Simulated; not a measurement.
# ThGe: a normal mode against strain

How does the energy of ThGe (Fm-3m, No. 225; 2 atoms in the cell) change over two coordinates at once? A grid of runs gives the map.

Computed with an electronic-structure code (DFT PBEsol, scalar-relativistic, plane waves, PAW, unless a step's input says otherwise).

**1. The structure to begin with**

The structure is cubic, space group Fm-3m (No. 225). The conventional cell has a = 6.013 Å, b = 6.013 Å, c = 6.013 Å, α = 90.00°, β = 90.00°, γ = 90.00°. Around Th (site symmetry m-3m) lie 6 Ge at 3.01 Å. Ge (site symmetry m-3m) has 6 Th at 3.01 Å as nearest neighbours.

As a file:

```xyz
2
Lattice="0.0000 3.0066 3.0066 3.0066 0.0000 3.0066 3.0066 3.0066 0.0000" Properties=species:S:1:pos:R:3 pbc="T T T"
Th    3.0066    3.0066    3.0066
Ge    0.0000    0.0000    0.0000
```

This cell was relaxed beforehand with the same method: volume 27.18 Å³/atom, gap on the mesh none (metal).

**2. Plan of the scan**

The energy is mapped over a normal mode and a strain (zone-centre modes of the cell shown) (x along [1 0 0], y along [0 1 0], z along [0 0 1] of the conventional cell).

First coordinate, amplitude of mode 4 (160 cm⁻¹), largest displacement in the unstrained cell: 11 values from −0.259 Å. Second coordinate, normal strain along x: 7 values from −7.00 %.

Nothing else is relaxed (the pattern is fixed in fractional coordinates). Energies count from the relaxed high-symmetry cell. Points are written as (first, second).

The modes come from a phonon run on the reference cell, made beforehand.

The patterns, per unit of each coordinate (Å):

| atom | x1 | y1 | z1 |
| --- | --- | --- | --- |
| Th1 | -0.313 | 0.000 | 0.000 |
| Ge2 | 1.000 | 0.000 | 0.000 |

Below, 6 of the grid's runs; all are launched alike.

**3. The run at (−0.259 Å, 7.00 %)**

File input.yaml:

```yaml
crystal:
  lattice:
    - [0.0, 3.006562314, 3.006562314]
    - [3.217021676, 0.0, 3.006562314]
    - [3.217021676, 3.006562314, 0.0]
  atoms:
    - { symbol: Th, position: [0.4865179153, 0.5134820847, 0.5134820847] }
    - { symbol: Ge, position: [0.0430724484, -0.0430724484, -0.0430724484] }
basis:
  ecutwfc: 420
kpoints:
  mp_grid: { grid: [14, 14, 14] }
hamiltonian:
  xc: pbesol
scf:
  occupations: { method: gaussian, width: 0.15 }
output:
  forces: true
  stress: true
  eigenvalues: true
```

Started as:

```
$ dft run input.yaml --threads 2 --pin off --max-ram 5120MiB --backend cpu --events-out ev --progress --plain --runs-dir out
```

The program printed, shortened:

```text
Warning: RAYON_NUM_THREADS=2 ignored (pool sized by the plan → 2); use --threads N
[...]
Pseudopotentials: kind: paw
Pseudopotential: Th, paw, valence charge 12, recommended cutoff 420 eV (normal), Th.paw
Pseudopotential: Ge, paw, valence charge 14, recommended cutoff 420 eV (normal), Ge.paw
Functional definition: PBEsol
[...]
Crystal: 2 atoms, lattice volume = 58.160 Å³
Basis set: ecut = 420 eV, 1147 PW (Γ), exchange–correlation on 60×60×60 points (8 copies of the dense FFT grid, shifted against one another)
Bands: 17, of which v1, the nominal top of the filled ones, is band 13 counted from 1 (12 counted from 0)
Symmetry: 8 space group operations
Space group: I4mm (ITA 107), of the structure as read, at distance tolerance 3.9e-5 Å
k-points: 244 of 2744 (time reversal used)
[...]
SCF iter   1: F=—  HF=-17310.857175 eV  |F-HF|=—  |Δ(HF+E_count)|=         —  Δρ=2.33e-3  dr2=2.18e-3  ethr=1.77e-3  ⟨swp⟩=4.0  Hψ=16724  notcnv=0
[...]
SCF iter   6: F=-17310.856424 eV  HF=-17310.856424 eV  |F-HF|=9.02e-9  |Δ(HF+E_count)|=   8.97e-7  Δρ=1.40e-5  dr2=8.12e-8  ethr=3.85e-10  ⟨swp⟩=3.5  Hψ=19675  notcnv=0
[...]
SCF converged after 6 iterations
Free energy (F): -17310.856424 eV
[...]
E sigma→0 (E₀):  -17310.854926 eV
Entropy (-TS):   -0.002997 eV (-1.498 meV/atom)
Fermi energy:    11.315989 eV
[...]
--- Forces (eV/Å), atoms counted from 1 ---
  atom   1  Th    -1.06033232     0.00000000     0.00000000
  atom   2  Ge     1.06032783     0.00000000    -0.00000000
[...]
--- Stress (GPa, compression-positive) ---
       -3.681123       0.000000      -0.000000
        0.000000      -2.960400      -0.000000
       -0.000000      -0.000000      -2.960400
  P = ⅓ Tr σ = -3.2006 GPa (-32.006 kbar)
--- Band table (eV; the first three rows and the last of 244) ---
  k-point 0: bands = ["-28.3364", "-11.9832", "-11.9689", "-11.9486", "-11.9486", "-11.9405", "-6.0181", "-5.9755", "-5.9755", "2.5630", "10.9423", "11.1068", "11.1068", "11.8547", "12.6068", "12.6068", "12.7955"]
[...]
```

Wall time 8.5 s (2 threads of Arm Neoverse V2, shared host); peak memory 0.55 GiB.

Energy on the map's scale: 285 meV.

**4. The run at (−0.052 Å, 7.00 %)**

input.yaml, as its differences from that of step 3:

```diff
@@ -6,4 +6,4 @@
   atoms:
-    - { symbol: Th, position: [0.4865179153, 0.5134820847, 0.5134820847] }
-    - { symbol: Ge, position: [0.0430724484, -0.0430724484, -0.0430724484] }
+    - { symbol: Th, position: [0.4973035831, 0.5026964169, 0.5026964169] }
+    - { symbol: Ge, position: [0.0086144897, -0.0086144897, -0.0086144897] }
 basis:
```

Started as:

```
$ dft run input.yaml --threads 2 --pin off --max-ram 5120MiB --backend cpu --events-out ev --progress --plain --runs-dir out
```

The program printed, shortened:

```text
[...]
SCF converged after 6 iterations
Free energy (F): -17310.992511 eV
[...]
E sigma→0 (E₀):  -17310.988919 eV
Entropy (-TS):   -0.007186 eV (-3.593 meV/atom)
Fermi energy:    11.279250 eV
[...]
--- Forces (eV/Å), atoms counted from 1 ---
  atom   1  Th    -0.09446705     0.00000000    -0.00000000
  atom   2  Ge     0.09446394     0.00000000    -0.00000000
[...]
--- Stress (GPa, compression-positive) ---
      -10.514277       0.000000      -0.000000
        0.000000      -1.741607      -0.000000
       -0.000000      -0.000000      -1.741607
  P = ⅓ Tr σ = -4.6658 GPa (-46.658 kbar)
--- Band table (eV; the first three rows and the last of 244) ---
  k-point 0: bands = ["-28.3591", "-11.9953", "-11.9866", "-11.9640", "-11.9633", "-11.9633", "-5.9959", "-5.9918", "-5.9918", "2.5478", "11.2846", "11.4392", "11.4392", "11.8408", "12.3939", "12.3939", "12.7915"]
[...]
```

Run time: 8.4 s. Hardware: 2 threads of Arm Neoverse V2, shared host; peak memory 0.54 GiB.

On the map this point reads 149 meV.

**5. The run at (−0.155 Å, 7.00 %)**

input.yaml, as its differences from that of step 4:

```diff
@@ -6,4 +6,4 @@
   atoms:
-    - { symbol: Th, position: [0.4973035831, 0.5026964169, 0.5026964169] }
-    - { symbol: Ge, position: [0.0086144897, -0.0086144897, -0.0086144897] }
+    - { symbol: Th, position: [0.4919107492, 0.5080892508, 0.5080892508] }
+    - { symbol: Ge, position: [0.025843469, -0.025843469, -0.025843469] }
 basis:
```

Started as:

```
$ dft run input.yaml --threads 2 --pin off --max-ram 5120MiB --backend cpu --events-out ev --progress --plain --runs-dir out
```

The program printed, shortened:

```text
Warning: RAYON_NUM_THREADS=2 ignored (pool sized by the plan → 2); use --threads N
[...]
[... 4 set-up lines as earlier in the session ...]
[...]
Crystal: 2 atoms, lattice volume = 58.160 Å³
Basis set: ecut = 420 eV, 1147 PW (Γ), exchange–correlation on 60×60×60 points (8 copies of the dense FFT grid, shifted against one another)
Bands: 17, of which v1, the nominal top of the filled ones, is band 13 counted from 1 (12 counted from 0)
[... 2 set-up lines as earlier in the session ...]
k-points: 244 of 2744 (time reversal used)
[...]
SCF iter   1: F=—  HF=-17310.959460 eV  |F-HF|=—  |Δ(HF+E_count)|=         —  Δρ=2.09e-3  dr2=1.81e-3  ethr=1.77e-3  ⟨swp⟩=4.0  Hψ=16696  notcnv=0
[...]
SCF iter   6: F=-17310.958834 eV  HF=-17310.958834 eV  |F-HF|=1.30e-9  |Δ(HF+E_count)|=   8.16e-7  Δρ=1.36e-5  dr2=8.55e-8  ethr=3.85e-10  ⟨swp⟩=3.4  Hψ=19731  notcnv=0
[...]
SCF converged after 6 iterations
Free energy (F): -17310.958834 eV
[...]
E sigma→0 (E₀):  -17310.956677 eV
Entropy (-TS):   -0.004313 eV (-2.157 meV/atom)
Fermi energy:    11.319144 eV
[...]
--- Forces (eV/Å), atoms counted from 1 ---
  atom   1  Th    -0.41095301     0.00000000    -0.00000000
  atom   2  Ge     0.41094590     0.00000000    -0.00000000
[...]
--- Stress (GPa, compression-positive) ---
       -8.285737       0.000000      -0.000000
        0.000000      -2.213007      -0.000000
       -0.000000      -0.000000      -2.213007
  P = ⅓ Tr σ = -4.2373 GPa (-42.373 kbar)
--- Band table (eV; the first three rows and the last of 244) ---
  k-point 0: bands = ["-28.3497", "-11.9785", "-11.9764", "-11.9500", "-11.9500", "-11.9483", "-6.0017", "-5.9849", "-5.9849", "2.5553", "11.1549", "11.3161", "11.3161", "11.8450", "12.4795", "12.4795", "12.7943"]
[...]
```

It took 8.5 s on 2 threads of Arm Neoverse V2, shared host; peak memory 0.55 GiB.

Energy on the map's scale: 183 meV.

**6. Point (−0.207 Å, 7.00 %)**

input.yaml, as its differences from that of step 5:

```diff
@@ -6,4 +6,4 @@
   atoms:
-    - { symbol: Th, position: [0.4919107492, 0.5080892508, 0.5080892508] }
-    - { symbol: Ge, position: [0.025843469, -0.025843469, -0.025843469] }
+    - { symbol: Th, position: [0.4892143322, 0.5107856678, 0.5107856678] }
+    - { symbol: Ge, position: [0.0344579587, -0.0344579587, -0.0344579587] }
 basis:
```

Started as:

```
$ dft run input.yaml --threads 2 --pin off --max-ram 5120MiB --backend cpu --events-out ev --progress --plain --runs-dir out
```

The program printed, shortened:

```text
[...]
SCF converged after 6 iterations
Free energy (F): -17310.919414 eV
[...]
E sigma→0 (E₀):  -17310.917740 eV
Entropy (-TS):   -0.003348 eV (-1.674 meV/atom)
Fermi energy:    11.319594 eV
[...]
--- Forces (eV/Å), atoms counted from 1 ---
  atom   1  Th    -0.68764290     0.00000000    -0.00000000
  atom   2  Ge     0.68763577     0.00000000    -0.00000000
[...]
--- Stress (GPa, compression-positive) ---
       -6.305533       0.000000      -0.000000
        0.000000      -2.566370      -0.000000
       -0.000000      -0.000000      -2.566370
  P = ⅓ Tr σ = -3.8128 GPa (-38.128 kbar)
--- Band table (eV; the first three rows and the last of 244) ---
  k-point 0: bands = ["-28.3437", "-11.9767", "-11.9722", "-11.9470", "-11.9470", "-11.9428", "-6.0080", "-5.9809", "-5.9809", "2.5591", "11.0549", "11.2193", "11.2193", "11.8488", "12.5407", "12.5407", "12.7950"]
[...]
```

Wall time 12 s (2 threads of Arm Neoverse V2, shared host); peak memory 0.55 GiB.

That is 222 meV from the zero.

**7. Grid point (−0.104 Å, 7.00 %)**

input.yaml, as its differences from that of step 6:

```diff
@@ -6,4 +6,4 @@
   atoms:
-    - { symbol: Th, position: [0.4892143322, 0.5107856678, 0.5107856678] }
-    - { symbol: Ge, position: [0.0344579587, -0.0344579587, -0.0344579587] }
+    - { symbol: Th, position: [0.4946071661, 0.5053928339, 0.5053928339] }
+    - { symbol: Ge, position: [0.0172289793, -0.0172289793, -0.0172289793] }
 basis:
```

Started as:

```
$ dft run input.yaml --threads 2 --pin off --max-ram 5120MiB --backend cpu --events-out ev --progress --plain --runs-dir out
```

The program printed, shortened:

```text
Warning: RAYON_NUM_THREADS=2 ignored (pool sized by the plan → 2); use --threads N
[...]
[... 4 set-up lines as earlier in the session ...]
[...]
Crystal: 2 atoms, lattice volume = 58.160 Å³
Basis set: ecut = 420 eV, 1147 PW (Γ), exchange–correlation on 60×60×60 points (8 copies of the dense FFT grid, shifted against one another)
Bands: 17, of which v1, the nominal top of the filled ones, is band 13 counted from 1 (12 counted from 0)
[... 2 set-up lines as earlier in the session ...]
k-points: 244 of 2744 (time reversal used)
[...]
SCF iter   1: F=—  HF=-17310.981982 eV  |F-HF|=—  |Δ(HF+E_count)|=         —  Δρ=1.97e-3  dr2=1.81e-3  ethr=1.77e-3  ⟨swp⟩=4.0  Hψ=16671  notcnv=0
[...]
SCF iter   6: F=-17310.981337 eV  HF=-17310.981337 eV  |F-HF|=2.43e-9  |Δ(HF+E_count)|=   7.40e-7  Δρ=1.29e-5  dr2=8.64e-8  ethr=3.85e-10  ⟨swp⟩=3.4  Hψ=19565  notcnv=0
[...]
SCF converged after 6 iterations
Free energy (F): -17310.981337 eV
[...]
E sigma→0 (E₀):  -17310.978351 eV
Entropy (-TS):   -0.005973 eV (-2.987 meV/atom)
Fermi energy:    11.303114 eV
[...]
--- Forces (eV/Å), atoms counted from 1 ---
  atom   1  Th    -0.22061917     0.00000000    -0.00000000
  atom   2  Ge     0.22061393     0.00000000    -0.00000000
[...]
--- Stress (GPa, compression-positive) ---
       -9.678935       0.000000      -0.000000
        0.000000      -1.928821      -0.000000
       -0.000000      -0.000000      -1.928821
  P = ⅓ Tr σ = -4.5122 GPa (-45.122 kbar)
--- Band table (eV; the first three rows and the last of 244) ---
  k-point 0: bands = ["-28.3549", "-11.9874", "-11.9810", "-11.9566", "-11.9566", "-11.9565", "-5.9979", "-5.9886", "-5.9886", "2.5512", "11.2340", "11.3912", "11.3912", "11.8424", "12.4285", "12.4285", "12.7930"]
[...]
```

Run time: 8.2 s. Hardware: 2 threads of Arm Neoverse V2, shared host; peak memory 0.55 GiB.

On the map this point reads 161 meV.

**8. Point (0.000 Å, 7.00 %)**

input.yaml, as its differences from that of step 7:

```diff
@@ -6,4 +6,4 @@
   atoms:
-    - { symbol: Th, position: [0.4946071661, 0.5053928339, 0.5053928339] }
-    - { symbol: Ge, position: [0.0172289793, -0.0172289793, -0.0172289793] }
+    - { symbol: Th, position: [0.5, 0.5, 0.5] }
+    - { symbol: Ge, position: [0.0, 0.0, 0.0] }
 basis:
```

Started as:

```
$ dft run input.yaml --threads 2 --pin off --max-ram 5120MiB --backend cpu --events-out ev --progress --plain --runs-dir out
```

The program printed, shortened:

```text
[...]
SCF converged after 6 iterations
Free energy (F): -17310.995855 eV
[...]
E sigma→0 (E₀):  -17310.992096 eV
Entropy (-TS):   -0.007518 eV (-3.759 meV/atom)
Fermi energy:    11.267844 eV
[...]
--- Forces (eV/Å), atoms counted from 1 ---
  atom   1  Th     0.00000000    -0.00000000    -0.00000000
  atom   2  Ge    -0.00000000    -0.00000000     0.00000000
[...]
--- Stress (GPa, compression-positive) ---
      -10.795045       0.000000      -0.000000
        0.000000      -1.675570      -0.000000
       -0.000000      -0.000000      -1.675570
  P = ⅓ Tr σ = -4.7154 GPa (-47.154 kbar)
--- Band table (eV; the first three rows and the last of 244) ---
  k-point 0: bands = ["-28.3608", "-11.9984", "-11.9890", "-11.9671", "-11.9661", "-11.9661", "-5.9954", "-5.9931", "-5.9931", "2.5464", "11.3021", "11.4557", "11.4557", "11.8403", "12.3816", "12.3816", "12.7908"]
[...]
```

It took 4.7 s on 2 threads of Arm Neoverse V2, shared host; peak memory 0.5 GiB.

Energy on the map's scale: 146 meV.

**9. Energy over the grid**

30 points were computed, 25 more follow by symmetry, and 22 have no value (skipped by design, atoms too close, or no result). Energies in meV, from the relaxed high-symmetry cell:

| normal strain along x (%) ↓, amplitude of mode 4 (160 cm⁻¹), largest displacement in the unstrained cell (Å) → | −0.259 | −0.207 | −0.155 | −0.104 | −0.052 | 0.000 | 0.052 | 0.104 | 0.155 | 0.207 | 0.259 |
| --- | --- | --- | --- | --- | --- | --- | --- | --- | --- | --- | --- |
| 7.00 | 285 | 222 | 183 | 161 | 149 | 146 | 149 | 161 | 183 | 222 | 285 |
| 4.67 | 271 | 186 | 129 | 95 | 76 | 70 | 76 | 95 | 129 | 186 | 271 |
| 2.33 | 293 | 181 | 104 | 55 | 28 | 19 | 28 | 55 | 104 | 181 | 293 |
| 0.00 | 359 | 216 | 115 | 49 | 12 | 0 | 12 | 49 | 115 | 216 | 359 |
| −2.33 | 481 | 302 | 173 | 88 | 38 | 22 | 38 | 88 | 173 | 302 | 481 |
| −4.67 | – | – | – | – | – | – | – | – | – | – | – |
| −7.00 | – | – | – | – | – | – | – | – | – | – | – |

On the same grid, largest force on an atom (eV/Å):

```csv
"normal strain along x (%) ↓, amplitude of mode 4 (160 cm⁻¹), largest displacement in the unstrained cell (Å) →",−0.259,−0.207,−0.155,−0.104,−0.052,0.000,0.052,0.104,0.155,0.207,0.259
7.00,1.06,0.69,0.41,0.22,0.09,0.00,0.09,0.22,0.41,0.69,1.06
4.67,1.44,0.98,0.62,0.36,0.16,0.00,0.16,0.36,0.62,0.98,1.44
2.33,1.91,1.34,0.89,0.53,0.25,0.00,0.25,0.53,0.89,1.34,1.91
0.00,2.47,1.77,1.21,0.74,0.36,0.00,0.36,0.74,1.21,1.77,2.47
−2.33,3.14,2.30,1.59,1.00,0.48,0.00,0.48,1.00,1.59,2.30,3.14
−4.67,–,–,–,–,–,–,–,–,–,–,–
−7.00,–,–,–,–,–,–,–,–,–,–,–
```

On the same grid, pressure (GPa):

```tsv
normal strain along x (%) ↓, amplitude of mode 4 (160 cm⁻¹), largest displacement in the unstrained cell (Å) →	−0.259	−0.207	−0.155	−0.104	−0.052	0.000	0.052	0.104	0.155	0.207	0.259
7.00	−3.2	−3.8	−4.2	−4.5	−4.7	−4.7	−4.7	−4.5	−4.2	−3.8	−3.2
4.67	−1.5	−2.3	−2.9	−3.2	−3.4	−3.5	−3.4	−3.2	−2.9	−2.3	−1.5
2.33	0.5	−0.4	−1.1	−1.6	−1.9	−2.0	−1.9	−1.6	−1.1	−0.4	0.5
0.00	3.1	1.9	1.0	0.5	0.1	0.0	0.1	0.5	1.0	1.9	3.1
−2.33	6.1	4.7	3.7	3.0	2.6	2.4	2.6	3.0	3.7	4.7	6.1
−4.67	–	–	–	–	–	–	–	–	–	–	–
−7.00	–	–	–	–	–	–	–	–	–	–	–
```

**10. Outcome**

```
                                            quantity                                                                                value
                                        lowest point                                                             (0.000 Å, 0.00 %), 0 meV
highest computed point (blank points may lie higher)                                        (−0.259 Å, −2.33 %), 481 meV above the lowest
                     largest force on an atom (eV/Å)  0.00 at (0.000 Å, −2.33 %) to 3.14 at (−0.259 Å, −2.33 %); 0.00 at the lowest point
                                      pressure (GPa)     −4.7 at (0.000 Å, 7.00 %) to 6.1 at (−0.259 Å, −2.33 %); 0.0 at the lowest point
                                 time for all points                                                    3.9 min on 2 threads, shared host
```

The lowest computed point is at (0.000 Å, 0.00 %), which is the relaxed high-symmetry cell itself. The highest computed point, (−0.259 Å, −2.33 %), lies 481 meV above the lowest. With the other coordinates free, the energies away from the reference would be the same or lower. Spin-orbit coupling is left out for Th.
